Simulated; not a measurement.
# GaIr: stress in a strained cell

GaIr is deformed so: equal xx and yy strain of -1 %. What stress and forces result, by LAPW, PAW and all-electron datasets made for the crystal?

Method: DFT PBEsol, scalar-relativistic.

## (1) The system as given

It takes space group Pm-3m (No. 221, cubic). The conventional cell has a = 3.004 Å, b = 3.004 Å, c = 3.004 Å, α = 90.00°, β = 90.00°, γ = 90.00°. Ga (site symmetry m-3m) is surrounded by 8 Ir at 2.60 Å. Ir (site symmetry m-3m) is surrounded by 8 Ga at 2.60 Å.

Structure file:

```cif
data_structure
_symmetry_space_group_name_H-M 'Pm-3m'
_symmetry_Int_Tables_number 221
_cell_length_a 3.0040
_cell_length_b 3.0040
_cell_length_c 3.0040
_cell_angle_alpha 90.000
_cell_angle_beta 90.000
_cell_angle_gamma 90.000
_cell_volume 27.11
loop_
_atom_site_label
_atom_site_type_symbol
_atom_site_symmetry_multiplicity
_atom_site_Wyckoff_symbol
_atom_site_fract_x
_atom_site_fract_y
_atom_site_fract_z
_atom_site_occupancy
Ga1 Ga 1 a 0.00000 0.00000 0.00000 1
Ir1 Ir 1 b 0.50000 0.50000 0.50000 1
```

The file gives the conventional cell by its symmetry; the runs use the cell typed in the input.

Atoms are numbered in the order of the input: Ga1, Ir2.

## (2) After the deformation

Space group Pm-3m before, P4/mmm after.

## (3) LAPW, all electrons

Contents of input.yaml:

```yaml
crystal:
  lattice:
    - [2.97396, 0.0, 0.0]
    - [0.0, 2.97396, 0.0]
    - [0.0, 0.0, 3.004]
  atoms:
    - { symbol: Ga, position: [0.0, 0.0, 0.0] }
    - { symbol: Ir, position: [0.5, 0.5, 0.5] }
kpoints:
  mp_grid: { grid: [12, 12, 12] }
  band_path:
    path:
      - [0.0, 0.0, 0.0]
      - [0.0, 0.5, 0.0]
      - [0.5, 0.5, 0.0]
      - [0.0, 0.0, 0.0]
      - [0.0, 0.0, 0.5]
      - [0.0, 0.5, 0.5]
      - [0.5, 0.5, 0.5]
      - [0.0, 0.0, 0.5]
      - [0.0, 0.5, 0.0]
    npoints: 5
scf:
  occupations: { method: fermi_dirac, width: 0.05 }
hamiltonian:
  xc: pbesol
  pseudopotentials: { kind: all_electron, lapw: { basis_error: 0.00025 } }
output:
  forces: true
  stress: true
  eigenvalues: true
```

Launch:

```sh
$ dft run input.yaml --threads 1 --pin off --max-ram 3072MiB --backend cpu --events-out ev --progress --plain --runs-dir out
```

Log, cut to the lines that bear on the results:

```text
LAPW: plane waves up to 9.556 Å⁻¹, error target 2.5e-4 eV per atom; small_component_spin mean_spin; Ga in spheres of 1.261 Å, 21 of its electrons in bands, Dirac shells []; Ir in spheres of 1.323 Å, 47 of its electrons in bands, Dirac shells []
[...]
Pseudopotentials: kind: all_electron
Pseudopotential: Ga, LAPW, valence charge 21, Koelling and Harmon's equation, gaussian nucleus
Pseudopotential: Ir, LAPW, valence charge 47, Koelling and Harmon's equation, gaussian nucleus
Functional definition: PBEsol
[...]
Crystal: 2 atoms, lattice volume = 26.569 Å³
Basis set: ecut = 347.9020284970287 eV, 389 PW (Γ), exchange–correlation at level 2
Bands: 41, of which v1, the nominal top of the filled ones, is band 34 counted from 1 (33 counted from 0)
Symmetry: 16 space group operations
Space group: P4/mmm (ITA 123), of the structure as read, at distance tolerance 3.0e-5 Å
k-points: 196 of 1728
[...]
SCF iter   1: F=—  HF=-537750.811754 eV  |F-HF|=—  |Δ(HF+E_count)|=         —  Δρ=3.00e-2  dr2=3.43e-1  ethr=5.05e-4  ⟨swp⟩=2.6  Hψ=49385  notcnv=0
[...]
the basis was enlarged: its passes take 861.9 KiB over the memory plan, 1 of 1 planned eigensolver slots
[...]
SCF iter  10: F=-537750.541733 eV  HF=-537750.541733 eV  |F-HF|=3.76e-8  |Δ(HF+E_count)|=   2.48e-8  Δρ=1.27e-5  dr2=4.75e-8  ethr=3.09e-10  ⟨swp⟩=2.0  Hψ=23210  notcnv=0
[...]
NSCF: frozen V_eff on 41 k-points
SCF converged after 10 iterations
Free energy (F): -537750.541733 eV
[...]
E sigma→0 (E₀):  -537750.539003 eV
Entropy (-TS):   -0.005460 eV (-2.730 meV/atom)
Fermi energy:    26.292136 eV
[...]
--- Forces (eV/Å), atoms counted from 1 ---
  atom   1  Ga     0.00000000     0.00000000     0.00000000
  atom   2  Ir    -0.00000000     0.00000000     0.00000000
[...]
--- Stress (GPa, compression-positive) ---
        9.846152       0.000000       0.000000
        0.000000       9.846152       0.000000
        0.000000       0.000000       9.057863
  P = ⅓ Tr σ = 9.5834 GPa (95.834 kbar)
--- Band table (eV; the first three rows and the last of 196) ---
[...]
```

It took 92 s on 1 thread of Arm Neoverse V2, shared host; peak memory 1 GiB.

Result: pressure 9.58 GPa; no gap.

## (4) PAW on the default files

Contents of input.yaml:

```yaml
crystal:
  lattice:
    - [2.97396, 0.0, 0.0]
    - [0.0, 2.97396, 0.0]
    - [0.0, 0.0, 3.004]
  atoms:
    - { symbol: Ga, position: [0.0, 0.0, 0.0] }
    - { symbol: Ir, position: [0.5, 0.5, 0.5] }
kpoints:
  mp_grid: { grid: [12, 12, 12] }
scf:
  occupations: { method: fermi_dirac, width: 0.05 }
hamiltonian:
  xc: pbesol
  pseudopotentials: { kind: paw }
output:
  forces: true
  stress: true
  eigenvalues: true
  efg: { contact_densities: true }
```

Launch:

```sh
$ dft run input.yaml --threads 1 --pin off --max-ram 3072MiB --backend cpu --events-out ev --progress --plain --runs-dir out
```

Log, cut to the lines that bear on the results:

```text
Ir: output.efg is read without spin–orbit coupling, which moves field gradients at and beside such atoms by some per cent and up to a factor of two; PAW files take it under magnetization.noncollinear and magnetization.spin_orbit
[...]
Pseudopotentials: kind: paw
Pseudopotential: Ga, paw, valence charge 13, recommended cutoff 420 eV (normal)
Pseudopotential: Ir, paw, valence charge 17, recommended cutoff 420 eV (normal)
[... 1 set-up line as earlier in the session ...]
[...]
Crystal: 2 atoms, lattice volume = 26.569 Å³
Basis set: ecut = 420 eV, 495 PW (Γ), exchange–correlation on 40×40×48 points (8 copies of the dense FFT grid, shifted against one another)
Bands: 19, of which v1, the nominal top of the filled ones, is band 15 counted from 1 (14 counted from 0)
[... 2 set-up lines as earlier in the session ...]
k-points: 196 of 1728
[...]
  atom   1  Ga    -0.00000000    -0.00000000     0.00000000
  atom   2  Ir     0.00000000    -0.00000000     0.00000000
[...]
--- Stress (GPa, compression-positive) ---
        9.795493       0.000000       0.000000
        0.000000       9.795493       0.000000
        0.000000       0.000000       9.007249
  P = ⅓ Tr σ = 9.5327 GPa (95.327 kbar)
--- PAW observables at the nuclei: V_zz in 10²¹ V/m², potentials from the cell's mean, atoms counted from 1 ---
  atom   1  Ga V_zz =    -0.195548   η = 0.0000   by run symmetry: allowed
            electrostatic potential = -4147.085776 V   contact ρ = 187037.681229 e/Å³
  atom   2  Ir V_zz =    +1.907412   η = 0.0000   by run symmetry: allowed
            electrostatic potential = -15792.903654 V   contact ρ = 11151985.124004 e/Å³
--- Band table (eV; the first three rows and the last of 196) ---
  k-point 0: bands = ["-71.1217", "-27.9788", "-27.9699", "-27.9699", "5.7987", "5.8075", "6.0887", "6.0887", "6.0935", "8.2107", "16.0559", "16.0794", "19.9710", "19.9710", "20.0337", "25.0873", "25.3986", "25.3986", "31.2310"]
[...]
```

Run time: 5.7 s. Hardware: 1 thread of Arm Neoverse V2, shared host; peak memory 0.43 GiB.

In short: pressure 9.53 GPa; no gap; Vzz Ga1 -0.20 (η = 0.00), Ir2 1.91 (η = 0.00) (10²¹ V/m²).

## (5) All-electron PAW on datasets made for the crystal

input.yaml: that of step 4 with these lines changed.

```diff
@@ -14,3 +14,3 @@
   xc: pbesol
-  pseudopotentials: { kind: paw }
+  pseudopotentials: { kind: all_electron, datasets: crystal }
 output:
```

Launch:

```sh
$ dft run input.yaml --threads 1 --pin off --max-ram 3072MiB --backend cpu --events-out ev --progress --plain --runs-dir out
```

Log, cut to the lines that bear on the results:

```text
[...]
band count auto-derived: 24 (N_el = 38.0; filled up to band 19; 23 by the electrons, moments and atoms)
Ir: output.efg is read without spin–orbit coupling, which moves field gradients at and beside such atoms by some per cent and up to a factor of two; PAW files take it under magnetization.noncollinear and magnetization.spin_orbit
[...]
[... 1 set-up line as earlier in the session ...]
Pseudopotential: Ga, paw, valence charge 21, recommended cutoff 320 eV (normal), Koelling and Harmon's equation, gaussian nucleus
Pseudopotential: Ir, paw, valence charge 31, recommended cutoff 320 eV (normal), Koelling and Harmon's equation, gaussian nucleus
[... 1 set-up line as earlier in the session ...]
[...]
Crystal: 2 atoms, lattice volume = 26.569 Å³
Basis set: ecut = 320 eV, 341 PW (Γ), exchange–correlation on 36×36×36 points (8 copies of the dense FFT grid, shifted against one another)
[...]
--- Forces (eV/Å), atoms counted from 1 ---
  atom   1  Ga     0.00000000     0.00000000     0.00000000
  atom   2  Ir     0.00000000     0.00000000     0.00000000
[...]
--- Stress (GPa, compression-positive) ---
        9.849008       0.000000       0.000000
        0.000000       9.849008       0.000000
        0.000000       0.000000       9.060176
  P = ⅓ Tr σ = 9.5861 GPa (95.861 kbar)
  It holds what live shells' own plane waves past their cutoff add
--- PAW observables at the nuclei: V_zz in 10²¹ V/m², potentials from the cell's mean, atoms counted from 1 ---
  atom   1  Ga V_zz =    -0.195218   η = 0.0000   by run symmetry: allowed
            electrostatic potential = -4145.368335 V   contact ρ = 187105.684390 e/Å³
  atom   2  Ir V_zz =    +1.880640   η = 0.0000   by run symmetry: allowed
            electrostatic potential = -15789.876736 V   contact ρ = 11145619.479627 e/Å³
--- Band table (eV; the first three rows and the last of 196) ---
[... band rows left out ...]
[...]
```

It took 45 s on 1 thread of Arm Neoverse V2, shared host; peak memory 1.2 GiB.

Read from it: pressure 9.59 GPa; no gap; Vzz Ga1 -0.20 (η = 0.00), Ir2 1.88 (η = 0.00) (10²¹ V/m²).

## (6) Stress and forces compared

Stress (GPa, compression positive):

| method | xx | yy | zz | yz | xz | xy |
| --- | --- | --- | --- | --- | --- | --- |
| LAPW | 9.85 | 9.85 | 9.06 | 0.00 | 0.00 | 0.00 |
| PAW | 9.80 | 9.80 | 9.01 | 0.00 | 0.00 | 0.00 |
| crystal datasets | 9.85 | 9.85 | 9.06 | 0.00 | 0.00 | 0.00 |

| method | pressure (GPa) | Vzz Ga1 (10²¹ V/m²) | Vzz Ir2 (10²¹ V/m²) | SCF cycles, all passes |
| --- | --- | --- | --- | --- |
| LAPW | 9.58 | – | – | 10 |
| PAW | 9.53 | -0.20 | 1.91 | 6 |
| crystal datasets | 9.59 | -0.20 | 1.88 | 10 |

## (7) Outcome

```
                                 quantity                                           value
                                 pressure  LAPW 9.58, PAW 9.53, crystal datasets 9.59 GPa
largest shear or deviatoric stress (LAPW)                                        0.53 GPa
```

**Reading.** The largest part of the stress beyond the pressure is 0.53 GPa in size, in the zz component; the atoms are carried along and not relaxed. No run of the undeformed cell stands beside it, so the pressure holds what the given cell had before the change. PAW: stress within 0.05 GPa of LAPW. Crystal datasets: stress within 0.01 GPa of LAPW. Spin-orbit coupling is left out, though the cell holds Ir; in elements this heavy it can shift bands and gaps by tenths of an eV.
